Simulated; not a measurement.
# CdIn: a trial structure relaxed, part 2 of 2

Aim: relax CdIn from this start, structure listed in a database for this formula (P-6m2, No. 187), and see where it ends.

DFT r2SCAN, scalar-relativistic, plane waves, PAW. The steps go on from the part before.

**4. Variant: ecutwfc 350 eV**

The input, input.yaml:

```yaml
crystal:
  lattice:
    - [3.1882602402, 0.0, 0.0]
    - [-1.5941301201, 2.7611143619, 0.0]
    - [0.0, 0.0, 5.5534071034]
  atoms:
    - { symbol: Cd, position: [0.0, 0.0, 0.5] }
    - { symbol: In, position: [0.6666666667, 0.3333333333, 0.0] }
basis:
  ecutwfc: "350 eV"
kpoints:
  mp_grid: { grid: [24, 24, 10] }
hamiltonian:
  xc: r2scan
scf:
  occupations: { method: gaussian, width: 0.1 }
output:
  forces: true
  eigenvalues: true
  stress: true
```

On the command line:

```sh
> dft run input.yaml --threads 1 --pin off --max-ram 2560MiB --backend cpu --events-out ev --progress --plain --runs-dir out
```

Log (excerpt; [...] marks lines left out):

```text
Warning: basis.ecutwfc = 350 eV is below the records' recommended 500 eV, and the density's cutoff is lower with it unless basis.ecutrho_ratio is high enough to keep the records' density cutoff: compare with a run at a higher cutoff
Warning: RAYON_NUM_THREADS=1 ignored (pool sized by the plan → 1); use --threads N
[...]
Pseudopotentials: kind: paw
Pseudopotential: Cd, paw, valence charge 20, recommended cutoff 500 eV (meta_gga), Cd.paw
Pseudopotential: In, paw, valence charge 13, recommended cutoff 500 eV (meta_gga), In.paw
Functional definition: r2SCAN
[...]
Crystal: 2 atoms, lattice volume = 48.887 Å³
Basis set: ecut = 350 eV, 713 PW (Γ), exchange–correlation on 80×80×144 points (64 copies of the dense FFT grid, shifted against one another)
Bands: 21, of which v1, the nominal top of the filled ones, is band 17 counted from 1 (16 counted from 0)
Symmetry: 12 space group operations
Space group: P-6m2 (ITA 187), of the structure as read, at distance tolerance 3.7e-5 Å
k-points: 366 of 5760 (time reversal used)
[...]
SCF iter   1: F=—  HF=-13879.869336 eV  |F-HF|=—  |Δ(HF+E_count)|=         —  Δρ=6.80e-3  dr2=1.55e-2  dr2_τ=7.37e-3  ethr=1.77e-3  ⟨swp⟩=5.1  Hψ=30369  notcnv=0
[...]
SCF iter   7: F=-13879.875933 eV  HF=-13879.875933 eV  |F-HF|=7.17e-8  |Δ(HF+E_count)|=   3.12e-7  Δρ=1.15e-5  dr2=5.65e-8  dr2_τ=1.24e-9  ethr=3.03e-10  ⟨swp⟩=6.3  Hψ=30620  notcnv=0
[...]
SCF converged after 7 iterations
Free energy (F): -13879.875933 eV
[...]
E sigma→0 (E₀):  -13879.874430 eV
Entropy (-TS):   -0.003007 eV (-1.504 meV/atom)
Fermi energy:    11.873634 eV
[...]
--- Forces (eV/Å), atoms counted from 1 ---
  atom   1  Cd    -0.00000000     0.00000000     0.00000000
  atom   2  In     0.00000000     0.00000000    -0.00000000
[...]
--- Stress (GPa, compression-positive) ---
        0.051288      -0.000000       0.000000
       -0.000000       0.051288       0.000000
        0.000000       0.000000       0.011424
  P = ⅓ Tr σ = 0.0380 GPa (0.380 kbar)
--- Band table (eV; the first three rows and the last of 366) ---
  k-point 0: bands = ["-94.0219", "-54.1749", "-54.1516", "-54.1516", "-3.5968", "-3.4762", "-3.4762", "-3.2242", "-3.2242", "1.9728", "2.3170", "2.4623", "2.4623", "2.8550", "2.8550", "8.2087", "8.5854", "23.0042", "23.0053", "23.0053", "24.4972"]
[...]
```

It took 39 s on 1 thread of Arm Neoverse V2, shared host; peak memory 0.59 GiB.

| run | ending | energy change | pressure (GPa) | gap (eV) | force (eV/Å) | cycles | time |
| --- | --- | --- | --- | --- | --- | --- | --- |
| step 3 | converged | 0 | 0.0 | 0.00 | 0.00 | - | 9.8 min |
| variant | converged | +9.0 meV/atom | 0.0 | 0.00 | 0.00 | 7 | 39 s |

Changing the cutoff moves the energy by +9.0 meV/atom. The lower cutoff gives the higher energy: the smaller basis describes the state less well. The log warns that the cutoff is under what these potentials recommend, so the shift is basis error. The variant is not converged in its settings.

**5. Results**

The summary covers parts 1 to 2. Changes of volume or cell count from the first structure of part 1.

Formation energies count from the elements, computed with the same settings in runs not shown here.

| quantity | value |
| --- | --- |
| cell | a = 3.188 Å, b = 3.188 Å, c = 5.553 Å, α = 90.00°, β = 90.00°, γ = 120.00° |
| space group | P-6m2 (No. 187) |
| volume | 24.44 Å³/atom |
| gap on the mesh | none (metal) |
| formation energy from the elements | +0.053 eV/atom |

What this shows: The space group stayed P-6m2, and from the first guess the volume went from 24.64 to 24.44 Å³/atom. The formation energy of +0.05 eV/atom is positive, so the elements lie lower than this structure; another structure of the compound can lie lower.
